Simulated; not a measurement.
# LuP3O9: field gradients as cell or settings change, part 2 of 3

How sensitive are the quadrupolar parameters of LuP3O9 to volume, strain and displaced or swapped atoms? The cell is a computed entry of the Materials Project.

DFT, PBE, plane-wave PAW, default files, scalar-relativistic. The steps go on from the part before.

## Step 3: Volume scaled by 0.95, ions relaxed

Contents of input.yaml:

```yaml
crystal:
  lattice:
    - [6.8489972699, -3.2781397401, 0.0]
    - [6.8489972699, 3.2781397401, 0.0]
    - [-5.8873907981, 0.0, 7.741658961]
  atoms:
    - { symbol: Lu, position: [0.3974841891, 0.8590198056, 0.356969201] }
    - { symbol: Lu, position: [0.8590198056, 0.3974841891, 0.856969201] }
    - { symbol: P, position: [0.4468006892, 0.291960169, 0.0797498043] }
    - { symbol: P, position: [0.8958671153, 0.0627031978, 0.0244976874] }
    - { symbol: P, position: [0.0627031978, 0.8958671153, 0.5244976874] }
    - { symbol: P, position: [0.8824264613, 0.6744985992, 0.6904954872] }
    - { symbol: P, position: [0.291960169, 0.4468006892, 0.5797498043] }
    - { symbol: P, position: [0.6744985992, 0.8824264613, 0.1904954872] }
    - { symbol: O, position: [0.0393421697, 0.0117328286, 0.1901105446] }
    - { symbol: O, position: [0.6296645006, 0.1265255082, 0.9744720257] }
    - { symbol: O, position: [0.1199330723, 0.4770099108, 0.6436285586] }
    - { symbol: O, position: [0.8207366532, 0.9833243948, 0.3787779269] }
    - { symbol: O, position: [0.2093437042, 0.3623045287, 0.9521010498] }
    - { symbol: O, position: [0.0117328286, 0.0393421697, 0.6901105446] }
    - { symbol: O, position: [0.895215206, 0.2442483417, 0.0074822674] }
    - { symbol: O, position: [0.2442483417, 0.895215206, 0.5074822674] }
    - { symbol: O, position: [0.505533693, 0.4788452828, 0.2314578751] }
    - { symbol: O, position: [0.4770099108, 0.1199330723, 0.1436285586] }
    - { symbol: O, position: [0.1265255082, 0.6296645006, 0.4744720257] }
    - { symbol: O, position: [0.7189064824, 0.8217976173, 0.5744581027] }
    - { symbol: O, position: [0.790918687, 0.5544572221, 0.6937004795] }
    - { symbol: O, position: [0.3623045287, 0.2093437042, 0.4521010498] }
    - { symbol: O, position: [0.4788452828, 0.505533693, 0.7314578751] }
    - { symbol: O, position: [0.9833243948, 0.8207366532, 0.8787779269] }
    - { symbol: O, position: [0.5544572221, 0.790918687, 0.1937004795] }
    - { symbol: O, position: [0.8217976173, 0.7189064824, 0.0744581027] }
kpoints:
  mp_grid: { grid: [4, 4, 3] }
scf:
  occupations: { method: fermi_dirac, width: 0.02 }
hamiltonian:
  xc: pbe
  pseudopotentials: { kind: paw }
output:
  forces: true
  stress: true
  populations: true
  efg:
    quadrupole_moments_barn: { Lu: 3.49, O: -0.02558 }
    contact_densities: true
relax:
  f_tol: 0.02
  max_steps: 60
```

Run with:

```bash
dft run input.yaml --threads 4 --pin off --max-ram 8192MiB --backend cpu --events-out ev --progress --plain --runs-dir out
```

Standard output:

```text
Warning: output.stress: scf.convergence.dr2_threshold = 1e-7 eV (the SCF's general default) is looser than the 2.6e-9 eV advised for a printed stress (1e-10 eV for each atom of the cell: 26). What an SCF threshold leaves in a stress goes as its square root, and in the free energy as the threshold itself, and one threshold admits the most on a small cell: of the crystals measured, under no hybrid functional and no lock of the moments, on runs that ended without the residual-converged pass, on stresses that held no estimate of that error, the worst erred by over 100 MPa in a component at 1e-7 eV an atom and by under 5 at 1e-10. Every solve of this run answers to scf.convergence.dr2_threshold, and the tensor of one is reported: a single SCF on the reported geometry and on this run's grids (its basis.xc_grid and basis.ecutrho_ratio typed), with scf.convergence.dr2_threshold at 2.6e-9 eV or tighter, prints it and tightens no other solve. Else set scf.convergence.dr2_threshold to 2.6e-9 eV or tighter. The threshold is an SCF's pass mark: one that does not reach it within its budget of iterations ends unconverged, or closes short of it on a stop that the run arms, and scf.convergence.dr2_threshold's page says what that costs each kind of run
Warning: RAYON_NUM_THREADS=4 ignored (pool sized by the plan → 4); use --threads N
Lu: projections on atomic orbitals take those of the free atom [Kr 4d10] 4f14 5s2 5p6 5d1 6s2, of charge +0.00 (hamiltonian.pseudopotentials.projection_atoms); the dataset's partial waves leave at most 5.1e-5 of an orbital's norm unspanned inside its sphere
Lu: output.efg is read without spin–orbit coupling, which moves field gradients at and beside such atoms by some per cent and up to a factor of two; PAW files take it under magnetization.noncollinear and magnetization.spin_orbit
[... 10 set-up lines as earlier in the session ...]
Crystal: 26 atoms, lattice volume = 347.631 Å³
Basis set: ecut = 420 eV, 6791 PW (Γ), exchange–correlation on 108×108×144 points (8 copies of the dense FFT grid, shifted against one another)
Bands: 120, of which v1, the nominal top of the filled ones, is band 94 counted from 1 (93 counted from 0)
[... 1 set-up line as earlier in the session ...]
Space group: Cc (ITA 9), of the structure as read, at distance tolerance 7.0e-5 Å
k-points: 17 of 48 (time reversal used)
[... 10 set-up lines as earlier in the session ...]
SCF iter   1: F=—  HF=-44232.139648 eV  |F-HF|=—  |Δ(HF+E_count)|=         —  Δρ=2.47e-3  dr2=2.87e-2  ethr=1.77e-3  ⟨swp⟩=7.9  Hψ=10545  notcnv=0  defer=178
preconditioner: auto → Resta (q_TF=auto, 2.463 Å⁻¹)  ε∞=3.7  [insulator: Δε(μ)=5.955 eV  Ē_g=16.442 eV  σ=0.020 eV  W_gap=1.00  n_scr=82 (ndim 8)  ℏωp=27.0 eV  f_vac=0.204  D(μ)=0.00/eV (n_scr^D=0)  ε∞_Penn≈3.7]
SCF iter   2: F=—  HF=-44232.140680 eV  |F-HF|=—  |Δ(HF+E_count)|=   1.03e-3  Δρ=1.33e-3  dr2=6.93e-3  ethr=1.53e-5  ⟨swp⟩=3.0  Hψ=3868  notcnv=0  defer=309
SCF iter   3: F=—  HF=-44232.141461 eV  |F-HF|=—  |Δ(HF+E_count)|=   7.81e-4  Δρ=5.62e-4  dr2=1.39e-3  ethr=3.69e-6  ⟨swp⟩=2.7  Hψ=3042  notcnv=0  defer=309
SCF iter   4: F=—  HF=-44232.141369 eV  |F-HF|=—  |Δ(HF+E_count)|=   9.17e-5  Δρ=1.81e-4  dr2=1.35e-4  ethr=7.38e-7  ⟨swp⟩=2.9  Hψ=3012  notcnv=0  defer=309
SCF iter   5: F=—  HF=-44232.141386 eV  |F-HF|=—  |Δ(HF+E_count)|=   1.69e-5  Δρ=9.87e-5  dr2=3.00e-5  ethr=7.20e-8  ⟨swp⟩=2.1  Hψ=3369  notcnv=0  defer=309
SCF iter   6: F=-44232.141382 eV  HF=-44232.141382 eV  |F-HF|=7.02e-8  |Δ(HF+E_count)|=   3.81e-6  Δρ=3.38e-5  dr2=3.41e-6  ethr=5.32e-9  ⟨swp⟩=5.9  Hψ=7815  notcnv=0
SCF 1 converged in 6 iterations: F = -44232.141382 eV  dr2 = 3.41e-6
relax step   1: F+E_penalty+E_count = -44232.14138210 eV  Δ(F+E_penalty+E_count) = +0.000e0 eV  max|allowed force component| = 1.213e0 eV/Å  Δτ_max = 0.0000 Å  (6 SCF iters, dr2 threshold 1.00e-5 eV, accepted)
Initial density: handed on by an earlier stage of this run
Initial wavefunctions: those handed on with the density
iter 1 solved again at ethr=2.88e-5 eV; its pass at ethr=3.10e-3 eV (dr2=5.42e-2 eV) is discarded
SCF iter   1: F=—  HF=-44232.374697 eV  |F-HF|=—  |Δ(HF+E_count)|=         —  Δρ=5.11e-3  dr2=5.49e-2  ethr=2.88e-5  ⟨swp⟩=3.1  Hψ=6931  notcnv=0  defer=309
preconditioner: auto → Resta (q_TF=auto, 2.463 Å⁻¹)  ε∞=3.7  [insulator: Δε(μ)=5.896 eV  Ē_g=16.349 eV  σ=0.020 eV  W_gap=1.00  n_scr=82 (ndim 8)  ℏωp=27.0 eV  f_vac=0.200  D(μ)=0.00/eV (n_scr^D=0)  ε∞_Penn≈3.7]
SCF iter   2: F=—  HF=-44232.360388 eV  |F-HF|=—  |Δ(HF+E_count)|=   1.43e-2  Δρ=2.39e-3  dr2=1.17e-2  ethr=2.88e-5  ⟨swp⟩=4.0  Hψ=3328  notcnv=0  defer=309
SCF iter   3: F=—  HF=-44232.357505 eV  |F-HF|=—  |Δ(HF+E_count)|=   2.88e-3  Δρ=7.37e-4  dr2=1.31e-3  ethr=6.25e-6  ⟨swp⟩=2.9  Hψ=3034  notcnv=0  defer=309
SCF iter   4: F=—  HF=-44232.357298 eV  |F-HF|=—  |Δ(HF+E_count)|=   2.07e-4  Δρ=2.66e-4  dr2=1.95e-4  ethr=6.97e-7  ⟨swp⟩=2.9  Hψ=3280  notcnv=0  defer=309
SCF iter   5: F=-44232.357253 eV  HF=-44232.357281 eV  |F-HF|=2.78e-5  |Δ(HF+E_count)|=   1.65e-5  Δρ=8.89e-5  dr2=2.51e-5  ethr=4.89e-8  ⟨swp⟩=4.2  Hψ=8520  notcnv=0
SCF 2 converged in 5 iterations: F = -44232.357253 eV  dr2 = 2.51e-5
relax step   2: F+E_penalty+E_count = -44232.35725328 eV  Δ(F+E_penalty+E_count) = -2.159e-1 eV  max|allowed force component| = 6.723e-1 eV/Å  Δτ_max = 0.0369 Å  (5 SCF iters, dr2 threshold 9.20e-5 eV, accepted)
SCF iter   1: F=—  HF=-44232.572435 eV  |F-HF|=—  |Δ(HF+E_count)|=         —  Δρ=1.01e-2  dr2=2.06e-1  ethr=1.16e-3  ⟨swp⟩=5.2  Hψ=5036  notcnv=0  defer=301
preconditioner: auto → Resta (q_TF=auto, 2.463 Å⁻¹)  ε∞=3.8  [insulator: Δε(μ)=5.694 eV  Ē_g=16.134 eV  σ=0.020 eV  W_gap=1.00  n_scr=82 (ndim 8)  ℏωp=27.0 eV  f_vac=0.191  D(μ)=0.00/eV (n_scr^D=0)  ε∞_Penn≈3.8]
SCF iter   2: F=—  HF=-44232.517899 eV  |F-HF|=—  |Δ(HF+E_count)|=   5.45e-2  Δρ=4.72e-3  dr2=4.42e-2  ethr=1.10e-4  ⟨swp⟩=4.9  Hψ=4276  notcnv=0  defer=301
SCF iter   3: F=—  HF=-44232.507733 eV  |F-HF|=—  |Δ(HF+E_count)|=   1.02e-2  Δρ=1.50e-3  dr2=5.26e-3  ethr=2.35e-5  ⟨swp⟩=3.4  Hψ=3155  notcnv=0  defer=301
SCF iter   4: F=—  HF=-44232.507291 eV  |F-HF|=—  |Δ(HF+E_count)|=   4.42e-4  Δρ=5.98e-4  dr2=9.26e-4  ethr=2.80e-6  ⟨swp⟩=2.9  Hψ=3312  notcnv=0  defer=301
SCF iter   5: F=—  HF=-44232.507150 eV  |F-HF|=—  |Δ(HF+E_count)|=   1.41e-4  Δρ=1.71e-4  dr2=1.08e-4  ethr=4.93e-7  ⟨swp⟩=2.1  Hψ=3432  notcnv=0  defer=301
SCF iter   6: F=—  HF=-44232.507135 eV  |F-HF|=—  |Δ(HF+E_count)|=   1.55e-5  Δρ=1.08e-4  dr2=4.19e-5  ethr=5.72e-8  ⟨swp⟩=2.9  Hψ=3458  notcnv=0  defer=301
SCF iter   7: F=-44232.507144 eV  HF=-44232.507147 eV  |F-HF|=3.12e-6  |Δ(HF+E_count)|=   1.19e-5  Δρ=6.97e-5  dr2=1.53e-5  ethr=1.50e-8  ⟨swp⟩=6.0  Hψ=7869  notcnv=0
SCF 3 converged in 7 iterations: F = -44232.507144 eV  dr2 = 1.53e-5
relax step   3: F+E_penalty+E_count = -44232.50714356 eV  Δ(F+E_penalty+E_count) = -1.499e-1 eV  max|allowed force component| = 1.523e-1 eV/Å  Δτ_max = 0.0728 Å  (7 SCF iters, dr2 threshold 2.82e-5 eV, accepted)
[... 9 lines left out ...]
relax step   4: F+E_penalty+E_count = -44232.51332953 eV  Δ(F+E_penalty+E_count) = -6.186e-3 eV  max|allowed force component| = 2.372e-1 eV/Å  Δτ_max = 0.0223 Å  (7 SCF iters, dr2 threshold 1.45e-6 eV, accepted)
[... 9 lines left out ...]
relax step   5: F+E_penalty+E_count = -44232.52696452 eV  Δ(F+E_penalty+E_count) = -1.363e-2 eV  max|allowed force component| = 8.755e-2 eV/Å  Δτ_max = 0.0204 Å  (7 SCF iters, dr2 threshold 3.52e-6 eV, accepted)
[... 10 lines left out ...]
relax step   6: F+E_penalty+E_count = -44232.52350997 eV  Δ(F+E_penalty+E_count) = +3.455e-3 eV  max|allowed force component| = 1.886e-1 eV/Å  Δτ_max = 0.0633 Å  (8 SCF iters, dr2 threshold 1.04e-6 eV, rejected (line search))
[... 10 lines left out ...]
relax step   7: F+E_penalty+E_count = -44232.53168324 eV  Δ(F+E_penalty+E_count) = -4.719e-3 eV  max|allowed force component| = 3.634e-2 eV/Å  Δτ_max = 0.0276 Å  (9 SCF iters, accepted)
SCF iter   1: F=—  HF=-44232.531892 eV  |F-HF|=—  |Δ(HF+E_count)|=         —  Δρ=7.58e-4  dr2=9.88e-4  ethr=6.36e-6  ⟨swp⟩=3.0  Hψ=4250  notcnv=0  defer=304
preconditioner: auto → Resta (q_TF=auto, 2.463 Å⁻¹)  ε∞=3.8  [insulator: Δε(μ)=5.705 eV  Ē_g=16.144 eV  σ=0.020 eV  W_gap=1.00  n_scr=82 (ndim 8)  ℏωp=27.0 eV  f_vac=0.188  D(μ)=0.00/eV (n_scr^D=0)  ε∞_Penn≈3.8]
SCF iter   2: F=—  HF=-44232.531696 eV  |F-HF|=—  |Δ(HF+E_count)|=   1.96e-4  Δρ=3.80e-4  dr2=2.19e-4  ethr=5.26e-7  ⟨swp⟩=3.2  Hψ=3955  notcnv=0  defer=304
SCF iter   3: F=—  HF=-44232.531667 eV  |F-HF|=—  |Δ(HF+E_count)|=   2.93e-5  Δρ=1.21e-4  dr2=2.79e-5  ethr=1.16e-7  ⟨swp⟩=2.4  Hψ=3287  notcnv=0  defer=304
SCF iter   4: F=—  HF=-44232.531887 eV  |F-HF|=—  |Δ(HF+E_count)|=   2.20e-4  Δρ=5.30e-5  dr2=6.78e-6  ethr=1.48e-8  ⟨swp⟩=3.0  Hψ=3359  notcnv=0  defer=304
SCF iter   5: F=—  HF=-44232.531885 eV  |F-HF|=—  |Δ(HF+E_count)|=   1.64e-6  Δρ=1.35e-5  dr2=5.55e-7  ethr=3.61e-9  ⟨swp⟩=2.1  Hψ=3353  notcnv=0  defer=304
SCF iter   6: F=—  HF=-44232.531885 eV  |F-HF|=—  |Δ(HF+E_count)|=   2.91e-7  Δρ=8.23e-6  dr2=2.26e-7  ethr=5.32e-11  ⟨swp⟩=8.0  Hψ=8615  notcnv=0
SCF iter   7: F=-44232.531885 eV  HF=-44232.531885 eV  |F-HF|=3.33e-9  |Δ(HF+E_count)|=   1.39e-7  Δρ=3.40e-6  dr2=3.58e-8  ethr=5.32e-11  ⟨swp⟩=5.1  Hψ=7463  notcnv=0
SCF 8 converged in 7 iterations: F = -44232.531885 eV  dr2 = 3.58e-8
relax step   8: F+E_penalty+E_count = -44232.53188506 eV  Δ(F+E_penalty+E_count) = -2.018e-4 eV  max|allowed force component| = 7.307e-3 eV/Å  Δτ_max = 0.0056 Å  (7 SCF iters, accepted)
NSCF: frozen V_eff on 17 k-points
the band table was solved once a step of the walk had ended and its energy, with any forces and stress, was formed, with the checks that follow a solve (10976 applications of the Hamiltonian). They found nothing against the state; the energy, forces and stress were not computed again (output.eigenvalues in the input reference)
SCF converged after 7 iterations
Free energy (F): -44232.531885 eV
Harris-Foulkes:  -44232.531885 eV  (|F-HF|=3.33e-9)
Internal energy: -44232.531885 eV  (E = F + TS)
E sigma→0 (E₀):  -44232.531885 eV
Fermi energy:    6.802399 eV
--- Per-component energies (eV) ---
[... 14 lines left out ...]
--- Forces (eV/Å), atoms counted from 1 ---
  atom   1  Lu     0.00335927     0.00158586     0.00385117
  atom   2  Lu     0.00335927    -0.00158586     0.00385117
  atom   3  P      0.00233943    -0.00324045    -0.00373010
  atom   4  P     -0.00549880     0.00030757    -0.00058818
  atom   5  P     -0.00549880    -0.00030757    -0.00058818
  atom   6  P      0.00352221     0.00730720    -0.00333054
[... 20 lines left out ...]
  max |Σ_I F_I| component: 1.36e-4 eV/Å
--- Stress (GPa, compression-positive) ---
        5.884882      -0.000000      -0.954741
       -0.000000       5.143321       0.000000
       -0.954741       0.000000       4.215177
  P = ⅓ Tr σ = 5.0811 GPa (50.811 kbar)
--- PAW observables at the nuclei: V_zz in 10²¹ V/m², potentials from the cell's mean, atoms counted from 1 ---
  atom   1  Lu V_zz =    -7.086488   η = 0.7056   by run symmetry: allowed   C_q = -598.0133 MHz
            electrostatic potential = -13862.399732 V   contact ρ = 6964813.118190 e/Å³
  atom   2  Lu V_zz =    -7.086488   η = 0.7056   by run symmetry: allowed   C_q = -598.0133 MHz
            electrostatic potential = -13862.399732 V   contact ρ = 6964813.118190 e/Å³
  atom   3  P  V_zz =    -6.625037   η = 0.6856   by run symmetry: allowed
            electrostatic potential = -1488.288846 V   contact ρ = 16007.415618 e/Å³
  atom   4  P  V_zz =    -6.513550   η = 0.6262   by run symmetry: allowed
            electrostatic potential = -1488.242084 V   contact ρ = 16007.411124 e/Å³
  atom   5  P  V_zz =    -6.513550   η = 0.6262   by run symmetry: allowed
            electrostatic potential = -1488.242084 V   contact ρ = 16007.411124 e/Å³
  atom   6  P  V_zz =    -6.278251   η = 0.5606   by run symmetry: allowed
            electrostatic potential = -1488.323390 V   contact ρ = 16007.522441 e/Å³
  atom   7  P  V_zz =    -6.625037   η = 0.6856   by run symmetry: allowed
            electrostatic potential = -1488.288846 V   contact ρ = 16007.415618 e/Å³
  atom   8  P  V_zz =    -6.278251   η = 0.5606   by run symmetry: allowed
            electrostatic potential = -1488.323390 V   contact ρ = 16007.522441 e/Å³
  atom   9  O  V_zz =    +8.978838   η = 0.3393   by run symmetry: allowed   C_q = -5.5536 MHz
            electrostatic potential = -620.699421 V   contact ρ = 2156.361927 e/Å³
  atom  10  O  V_zz =   +13.445552   η = 0.4621   by run symmetry: allowed   C_q = -8.3164 MHz
            electrostatic potential = -618.972512 V   contact ρ = 2155.319993 e/Å³
  atom  11  O  V_zz =   +13.612360   η = 0.4243   by run symmetry: allowed   C_q = -8.4195 MHz
            electrostatic potential = -619.049790 V   contact ρ = 2155.099035 e/Å³
  atom  12  O  V_zz =   +14.201382   η = 0.4383   by run symmetry: allowed   C_q = -8.7839 MHz
            electrostatic potential = -619.023688 V   contact ρ = 2154.852070 e/Å³
  atom  13  O  V_zz =    +9.034976   η = 0.2207   by run symmetry: allowed   C_q = -5.5883 MHz
            electrostatic potential = -620.855628 V   contact ρ = 2156.345208 e/Å³
  atom  14  O  V_zz =    +8.978838   η = 0.3393   by run symmetry: allowed   C_q = -5.5536 MHz
            electrostatic potential = -620.699421 V   contact ρ = 2156.361927 e/Å³
  atom  15  O  V_zz =    +8.922792   η = 0.0196   by run symmetry: allowed   C_q = -5.5189 MHz
            electrostatic potential = -620.685320 V   contact ρ = 2156.216639 e/Å³
  atom  16  O  V_zz =    +8.922792   η = 0.0196   by run symmetry: allowed   C_q = -5.5189 MHz
            electrostatic potential = -620.685320 V   contact ρ = 2156.216639 e/Å³
  atom  17  O  V_zz =    +9.046392   η = 0.1119   by run symmetry: allowed   C_q = -5.5954 MHz
            electrostatic potential = -620.567793 V   contact ρ = 2156.344273 e/Å³
  atom  18  O  V_zz =   +13.612360   η = 0.4243   by run symmetry: allowed   C_q = -8.4195 MHz
            electrostatic potential = -619.049790 V   contact ρ = 2155.099035 e/Å³
  atom  19  O  V_zz =   +13.445552   η = 0.4621   by run symmetry: allowed   C_q = -8.3164 MHz
            electrostatic potential = -618.972512 V   contact ρ = 2155.319993 e/Å³
  atom  20  O  V_zz =    +8.422068   η = 0.1231   by run symmetry: allowed   C_q = -5.2092 MHz
            electrostatic potential = -620.740913 V   contact ρ = 2156.680007 e/Å³
  atom  21  O  V_zz =    +8.734495   η = 0.1603   by run symmetry: allowed   C_q = -5.4025 MHz
            electrostatic potential = -620.750802 V   contact ρ = 2156.531877 e/Å³
  atom  22  O  V_zz =    +9.034976   η = 0.2207   by run symmetry: allowed   C_q = -5.5883 MHz
            electrostatic potential = -620.855628 V   contact ρ = 2156.345208 e/Å³
  atom  23  O  V_zz =    +9.046392   η = 0.1119   by run symmetry: allowed   C_q = -5.5954 MHz
            electrostatic potential = -620.567793 V   contact ρ = 2156.344273 e/Å³
  atom  24  O  V_zz =   +14.201382   η = 0.4383   by run symmetry: allowed   C_q = -8.7839 MHz
            electrostatic potential = -619.023688 V   contact ρ = 2154.852070 e/Å³
  atom  25  O  V_zz =    +8.734495   η = 0.1603   by run symmetry: allowed   C_q = -5.4025 MHz
            electrostatic potential = -620.750802 V   contact ρ = 2156.531877 e/Å³
  atom  26  O  V_zz =    +8.422068   η = 0.1231   by run symmetry: allowed   C_q = -5.2092 MHz
            electrostatic potential = -620.740913 V   contact ρ = 2156.680007 e/Å³
--- Band table (eV; the first three rows and the last of 17) ---
[... 4 lines left out ...]
--- Relaxed structure (8 steps of the walk, 7 accepted, 0 SCFs on fresh bases) ---
  F+E_penalty+E_count = -44232.53188506 eV   max|allowed force component| = 7.307e-3 eV/Å
  atoms:
    - { symbol: Lu, position: [0.4022435880504389, 0.8538374269893892, 0.35858344035702816] }
    - { symbol: Lu, position: [0.8538374269893894, 0.40224358805043897, 0.858583440357028] }
    - { symbol: P, position: [0.4445474405180385, 0.2896507973845218, 0.07480183238593612] }
    - { symbol: P, position: [0.9021693024937776, 0.05911126363704293, 0.027749565003287666] }
    - { symbol: P, position: [0.05911126363704303, 0.9021693024937776, 0.5277495650032877] }
    - { symbol: P, position: [0.8824550116242575, 0.6746683491820735, 0.6907077919239246] }
    - { symbol: P, position: [0.2896507973845219, 0.4445474405180385, 0.5748018323859361] }
    - { symbol: P, position: [0.6746683491820734, 0.8824550116242577, 0.19070779192392448] }
    - { symbol: O, position: [0.037666173493685125, 0.012828114741896518, 0.1975072337830772] }
    - { symbol: O, position: [0.6305859808334736, 0.12053303098199564, 0.9679770454722356] }
    - { symbol: O, position: [0.11353534654581585, 0.4639412733040589, 0.6314582524082786] }
    - { symbol: O, position: [0.8109494497730813, 0.9989291929959613, 0.38280863430600914] }
    - { symbol: O, position: [0.20517937658835186, 0.37043564414568814, 0.9451941002784738] }
    - { symbol: O, position: [0.012828114741896657, 0.03766617349368523, 0.6975072337830773] }
    - { symbol: O, position: [0.9052378435684977, 0.24506933914544898, 0.01575846240220547] }
    - { symbol: O, position: [0.24506933914544893, 0.9052378435684976, 0.5157584624022056] }
    - { symbol: O, position: [0.5130740784839523, 0.4700898618745944, 0.23481382389716673] }
    - { symbol: O, position: [0.4639412733040588, 0.11353534654581583, 0.1314582524082786] }
    - { symbol: O, position: [0.12053303098199555, 0.6305859808334735, 0.4679770454722355] }
    - { symbol: O, position: [0.720819909334352, 0.8351672686352877, 0.5810126310386088] }
    - { symbol: O, position: [0.7764496147891871, 0.5614253507851312, 0.689528196943768] }
    - { symbol: O, position: [0.37043564414568825, 0.20517937658835195, 0.4451941002784741] }
    - { symbol: O, position: [0.4700898618745945, 0.5130740784839523, 0.7348138238971668] }
    - { symbol: O, position: [0.9989291929959612, 0.8109494497730811, 0.8828086343060092] }
    - { symbol: O, position: [0.5614253507851312, 0.7764496147891873, 0.18952819694376802] }
    - { symbol: O, position: [0.8351672686352875, 0.7208199093343518, 0.08101263103860881] }
--- Löwdin populations: 26 sites ---
  site symbol       q [e]
[... 26 lines left out ...]
  spilling = 0.012766 (of n_electrons = 188.000000)
```

Run time: 61 s. Hardware: 4 threads of an x86-64 CPU, shared host; peak memory 1.7 GiB.

Relaxation path:

| step | energy change (eV) | largest force component (eV/Å) |
| --- | --- | --- |
| 1 | 0.0000 | 1.213 |
| 2 | -0.2159 | 0.672 |
| 3 | -0.3658 | 0.152 |
| 4 | -0.3719 | 0.237 |
| 5 | -0.3856 | 0.088 |
| 6 (rejected) | -0.3821 | 0.189 |
| 7 | -0.3903 | 0.036 |
| 8 | -0.3905 | 0.007 |

Largest displacement: 0.115 Å (atom 18 and its like, O); mean 0.066 Å.

State: gap on the mesh 5.70 eV, largest force 0.009 eV/Å, pressure 5.1 GPa.

Against step 2 (V_zz in 10²¹ V/m²):

| site | atoms | V_zz, PBE relaxed | V_zz, V × 0.95 | η, PBE relaxed | η, V × 0.95 |
| --- | --- | --- | --- | --- | --- |
| Lu | 1, 2 | -6.76 | -7.09 | 0.72 | 0.71 |
| P3 | 3, 7 | -6.54 | -6.63 | 0.72 | 0.69 |
| P4 | 4, 5 | -6.59 | -6.51 | 0.59 | 0.63 |
| P6 | 6, 8 | -6.36 | -6.28 | 0.56 | 0.56 |
| O9 | 9, 14 | 9.25 | 8.98 | 0.27 | 0.34 |
| O10 | 10, 19 | 13.85 | 13.45 | 0.42 | 0.46 |
| O11 | 11, 18 | 14.12 | 13.61 | 0.37 | 0.42 |
| O12 | 12, 24 | 14.55 | 14.20 | 0.38 | 0.44 |
| O13 | 13, 22 | 9.25 | 9.03 | 0.19 | 0.22 |
| O15 | 15, 16 | 9.16 | 8.92 | 0.01 | 0.02 |
| O17 | 17, 23 | 9.25 | 9.05 | 0.08 | 0.11 |
| O20 | 20, 26 | 8.78 | 8.42 | 0.10 | 0.12 |
| O21 | 21, 25 | 8.97 | 8.73 | 0.15 | 0.16 |

The sizes of the gradients above 0.15 moved by 2.6 % in the median, 5 % at the site that moves most (small gradients counted from 0.15; Lu, -6.76 to -7.09).

(Continued in part 3 of 3.)
